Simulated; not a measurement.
# CdAg: stress in a strained cell, part 2 of 2

CdAg is deformed so: zz strain of +1 %. What stress and forces result, by LAPW, PAW and all-electron datasets made for the crystal?

DFT PBEsol; a database cell (COD). «Crystal datasets» are all-electron PAW datasets made for this crystal. Earlier steps stand in the parts before.

## (5) Datasets made for this crystal

Input file input.yaml:

```yaml
crystal:
  lattice:
    - [3.33, 0.0, 0.0]
    - [0.0, 3.33, 0.0]
    - [0.0, 0.0, 3.3633]
  atoms:
    - { symbol: Cd, position: [0.5, 0.5, 0.5] }
    - { symbol: Ag, position: [0.0, 0.0, 0.0] }
kpoints:
  mp_grid: { grid: [12, 12, 12] }
scf:
  occupations: { method: fermi_dirac, width: 0.05 }
hamiltonian:
  xc: pbesol
  pseudopotentials: { kind: all_electron, datasets: crystal }
output:
  forces: true
  stress: true
  eigenvalues: true
  efg: { contact_densities: true }
```

Command:

```console
$ dft run input.yaml --threads 1 --pin off --max-ram 3072MiB --backend cpu --events-out ev --progress --plain --runs-dir out
```

Log:

```text
hamiltonian.pseudopotentials.datasets: crystal makes datasets for this crystal and solves the spheres of its atoms anew in each pass: cutoff 260.0 eV, the density's 1040.0 eV; for an error of 0.50 meV an atom under PBE, 1.0 meV for the cell; an energy difference from a run of another recipe may be off by several times the error for the cell, under r2SCAN by more, where some 0.1 meV an atom stays at smaller errors; Ag in spheres of 1.376 Å, 11 of its electrons in bands, 8 on its site; Cd in spheres of 1.376 Å, 12 of its electrons in bands, 8 on its site; only band paths and densities of states list, in semicore columns, the levels of the semicore shells that are solved separately: 4s of Ag, 4p of Ag, 4s of Cd, 4p of Cd
Ag, Cd: output.efg is read without spin–orbit coupling, which moves field gradients at and beside such atoms by some per cent and up to a factor of two; PAW files take it under magnetization.noncollinear and magnetization.spin_orbit
Engine: dft
Pseudopotentials: kind: all_electron
Pseudopotential: Cd, paw, valence charge 20, recommended cutoff 260 eV (normal), Koelling and Harmon's equation, gaussian nucleus
Pseudopotential: Ag, paw, valence charge 19, recommended cutoff 260 eV (normal), Koelling and Harmon's equation, gaussian nucleus
Functional definition: PBEsol
  exchange = pbesol_x
  correlation = pbesol_c
Crystal: 2 atoms, lattice volume = 37.295 Å³
Basis set: ecut = 260 eV, 365 PW (Γ), exchange–correlation on 36×36×36 points (8 copies of the dense FFT grid, shifted against one another)
Bands: 16, of which v1, the nominal top of the filled ones, is band 12 counted from 1 (11 counted from 0)
Symmetry: 16 space group operations
Space group: P4/mmm (ITA 123), of the structure as read, at distance tolerance 3.3e-5 Å
k-points: 196 of 1728
Non-local potential: Cd, projectors of the file, l = 0: 1, l = 1: 1, l = 2: 2
Non-local potential: Ag, projectors of the file, l = 0: 1, l = 1: 1, l = 2: 2
PAW form: soft (Blöchl's): semilocal exchange-correlation on the pseudo side does not see the compensation charge
PAW one-centre angular grid: Cd, 590 points (default); XC on its mesh's 1869 points in the sphere
PAW one-centre angular grid: Ag, 590 points (default); XC on its mesh's 1875 points in the sphere
Initial density: superposition of atomic densities (neutral atoms: chi_scale 0, normalization atom)
Initial wavefunctions: pseudopotential atomic-orbital guess
Functional: x = pbesol(κ = 0.804, μ = 0.12345679012345678), c = pbesol(β = 0.046)
iter 1 solved again at ethr=7.13e-3 eV; its pass at ethr=1.00e-1 eV (dr2=1.64e0 eV) is discarded
SCF iter   1: F=—  HF=-296753.644892 eV  |F-HF|=—  |Δ(HF+E_count)|=         —  Δρ=6.34e-2  dr2=1.64e0  ethr=7.13e-3  ⟨swp⟩=2.9  Hψ=17052  notcnv=0
preconditioner: auto → none  [metal: Δε(μ)=0.019 eV  Ē_g=12.184 eV  σ=0.050 eV  W_gap=0.09  n_scr=6 (ndim 8)  ℏωp=29.2 eV  f_vac=0.000  D(μ)=0.66/eV (n_scr^D=0)  sad-step TF]
SCF iter   2: F=—  HF=-296753.338352 eV  |F-HF|=—  |Δ(HF+E_count)|=   3.07e-1  Δρ=2.60e-2  dr2=2.98e-1  ethr=7.11e-3  ⟨swp⟩=2.4  Hψ=6362  notcnv=0
iter 3 solved again at ethr=9.67e-5 eV; its pass at ethr=1.30e-3 eV (dr2=2.22e-2 eV) is discarded
SCF iter   3: F=—  HF=-296753.220210 eV  |F-HF|=—  |Δ(HF+E_count)|=   1.18e-1  Δρ=7.27e-3  dr2=2.29e-2  ethr=9.67e-5  ⟨swp⟩=2.2  Hψ=13369  notcnv=0  defer=19
SCF iter   4: F=—  HF=-296753.227441 eV  |F-HF|=—  |Δ(HF+E_count)|=   7.23e-3  Δρ=7.31e-3  dr2=2.34e-2  ethr=9.67e-5  ⟨swp⟩=3.1  Hψ=7708  notcnv=0  defer=8
SCF iter   5: F=—  HF=-296753.225964 eV  |F-HF|=—  |Δ(HF+E_count)|=   1.48e-3  Δρ=4.40e-3  dr2=7.14e-3  ethr=9.67e-5  ⟨swp⟩=2.0  Hψ=6147  notcnv=0  defer=1
SCF iter   6: F=—  HF=-296753.227265 eV  |F-HF|=—  |Δ(HF+E_count)|=   1.30e-3  Δρ=5.19e-4  dr2=8.12e-5  ethr=3.11e-5  ⟨swp⟩=3.0  Hψ=6140  notcnv=0  defer=1
SCF iter   7: F=—  HF=-296753.227264 eV  |F-HF|=—  |Δ(HF+E_count)|=   8.39e-7  Δρ=7.30e-5  dr2=7.74e-7  ethr=3.53e-7  ⟨swp⟩=3.0  Hψ=7881  notcnv=0  defer=4
SCF iter   8: F=-296753.227264 eV  HF=-296753.227264 eV  |F-HF|=1.85e-8  |Δ(HF+E_count)|=   9.60e-8  Δρ=7.76e-6  dr2=1.07e-8  ethr=3.36e-9  ⟨swp⟩=3.0  Hψ=6860  notcnv=0  defer=1
SCF 1 converged in 8 iterations: F = -296753.227271 eV  dr2 = 1.07e-8
  Residual-converged pass: ⟨swp⟩=3.1  Hψ=6801  notcnv=0  max |occ|·‖R‖ = 5.3e-6 eV (tolerance 5.3e-6 eV)  dr2=1.08e-8  dr2_onsite=3.90e-8  max |Δocc| = 1.6e-9
SCF converged after 8 iterations
Free energy (F): -296753.227271 eV
Harris-Foulkes:  -296753.227271 eV  (|F-HF|=1.85e-8)
Internal energy: -296753.222676 eV  (E = F + TS)
E sigma→0 (E₀):  -296753.224973 eV
Entropy (-TS):   -0.004595 eV (-2.298 meV/atom)
Past the cutoff: the bands carry plane waves up to 1.75 times it, of which those up to 1.5 times it add -0.000381 eV an atom, each by itself; the spheres take 0.000496 eV an atom off the energy for waves past 1.75 times it
By the cutoff:   a pressure is off by up to 0.010 GPa (1.2 times the spheres' own share and the shells' term, over an atom's volume, and 0.004 GPa: a bound that held against runs at twice the plane waves)
Past the cutoffs: a stress includes 0.0014 GPa for waves and charges beyond them, in addition to the slope of what the spheres take
In the spheres:  the bands' charges fall short by 3.9e-6 e at most (sound up to 1e-3), those of shells solved beside the bands by 2.9e-7 e (sound up to 5e-4)
Fermi energy:    17.704159 eV
--- Per-component energies (eV) ---
  The terms above E_closure are by the made datasets' own strengths, without shells solved beside the bands.
--- Forces (eV/Å), atoms counted from 1 ---
  atom   1  Cd     0.00000000    -0.00000000    -0.00000000
  atom   2  Ag    -0.00000000     0.00000000     0.00000000
  max |Σ_I F_I| component: 2.43e-29 eV/Å
--- Stress (GPa, compression-positive) ---
       -2.453972      -0.000000      -0.000000
       -0.000000      -2.453972      -0.000000
       -0.000000      -0.000000      -2.649922
  P = ⅓ Tr σ = -2.5193 GPa (-25.193 kbar)
  It holds what live shells' own plane waves past their cutoff add
--- PAW observables at the nuclei: V_zz in 10²¹ V/m², potentials from the cell's mean, atoms counted from 1 ---
  atom   1  Cd V_zz =    +0.106129   η = 0.0000   by run symmetry: allowed
            electrostatic potential = -7710.490079 V   contact ρ = 1034372.053554 e/Å³
  atom   2  Ag V_zz =    +0.246743   η = 0.0000   by run symmetry: allowed
            electrostatic potential = -7479.606196 V   contact ρ = 946993.918593 e/Å³
--- Band table (eV; the first three rows and the last of 196) ---
  k-point 0: bands = ["8.4084", "8.4180", "8.9850", "9.1048", "9.1048", "9.1213", "12.6006", "12.6242", "13.4882", "13.4882", "13.4970", "22.5101", "22.7820", "22.7820"]
  k-point 1: bands = ["8.4223", "8.4521", "9.0914", "9.0970", "9.0970", "9.1290", "12.5856", "12.6455", "13.4393", "13.4393", "13.4862", "21.6786", "22.9685", "22.9685"]
  k-point 2: bands = ["8.4608", "8.5413", "9.0759", "9.0759", "9.1500", "9.4123", "12.5439", "12.7049", "13.3108", "13.3108", "13.4565", "20.0512", "23.5082", "23.5082"]
  k-point 195: bands = ["8.6266", "8.6383", "8.6383", "9.5001", "9.5160", "12.0291", "12.0409", "12.0409", "13.7497", "13.7760", "20.0660", "21.8447", "21.8447", "21.8868"]
```

It took 16 s on 1 thread of Intel Xeon Platinum 8488C (Sapphire Rapids), shared host; peak memory 0.7 GiB.

Read from it: pressure -2.52 GPa; no gap; Vzz Cd1 0.11 (η = 0.00), Ag2 0.25 (η = 0.00) (10²¹ V/m²).

## (6) Side by side

Stress (GPa, compression positive):

| method | xx | yy | zz | yz | xz | xy |
| --- | --- | --- | --- | --- | --- | --- |
| LAPW | -2.46 | -2.46 | -2.65 | 0.00 | 0.00 | 0.00 |
| PAW | -2.44 | -2.44 | -2.63 | 0.00 | 0.00 | 0.00 |
| crystal datasets | -2.45 | -2.45 | -2.65 | 0.00 | 0.00 | 0.00 |

| method | pressure (GPa) | Vzz Cd1 (10²¹ V/m²) | Vzz Ag2 (10²¹ V/m²) | SCF cycles, all passes |
| --- | --- | --- | --- | --- |
| LAPW | -2.52 | – | – | 10 |
| PAW | -2.50 | 0.10 | 0.24 | 6 |
| crystal datasets | -2.52 | 0.11 | 0.25 | 8 |

## (7) Results

This closing draws on all 2 parts.

```
                                 quantity                                              value
                                 pressure  LAPW -2.52, PAW -2.50, crystal datasets -2.52 GPa
largest shear or deviatoric stress (LAPW)                                           0.13 GPa
```

In words: The largest part of the stress beyond the pressure is 0.13 GPa in size, in the zz component; the atoms are carried along and not relaxed. No run of the undeformed cell stands beside it, so the pressure holds what the given cell had before the change. PAW: stress within 0.02 GPa of LAPW. Crystal datasets: stress within 0.01 GPa of LAPW.
